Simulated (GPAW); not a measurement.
The system is HfB.

```
Hf B
1.0
     0.00000    2.31000    2.31000
     2.31000    0.00000    2.31000
     2.31000    2.31000    0.00000
Hf B
1 1
Cartesian
  2.3100 2.3100 2.3100
  0.0000 0.0000 0.0000
```

```yaml
Program: GPAW 26.7.0
Task: relaxation of cell and atoms
Functional: BLYP
Potentials_or_basis: PAW data sets generated in the run's folder for this functional
Cutoff: 800 eV
Basis: pw
k_mesh: 10 × 10 × 10
Occupations: fermi-dirac, width 0.05 eV
Spin: no spin polarisation
```

At the start: pressure 37.8 GPa; volume 12.33 Å³/atom.

Task: Where does the relaxation end?

Result: Over 5 steps the energy falls by 237.5 meV/atom and the volume is 14.62 Å³/atom (+18.6 %); space group Fm-3m (No. 225, to 0.05 Å).

Step by step:
| step | energy change (eV) | largest force (eV/Å) | pressure (GPa) | volume (Å³) |
| --- | --- | --- | --- | --- |
| 1 | 0.0000 | 0.0000 | 37.83 | 24.65 |
| 2 | -0.2896 | 0.0000 | 21.29 | 26.24 |
| 3 | -0.4711 | 0.0000 | 2.49 | 28.80 |
| 4 | -0.4748 | 0.0000 | 0.23 | 29.20 |
| 5 | -0.4749 | 0.0000 | 0.00 | 29.24 |

Final structure:
```
Hf B
1.0
     0.00000    2.44515    2.44515
     2.44515    0.00000    2.44515
     2.44515    2.44515    0.00000
Hf B
1 1
Direct
  0.50000 0.50000 0.50000
  0.00000 0.00000 0.00000
```

Caveat: the real-space grid changes only in steps as the cell moves; the volume moved by over 15 % at a fixed basis, so the end points are rough.

The BLYP cell relaxation behind this (2 atoms in its input) took 2 min of wall time on one thread of Arm Neoverse V1. The host was shared with other jobs.
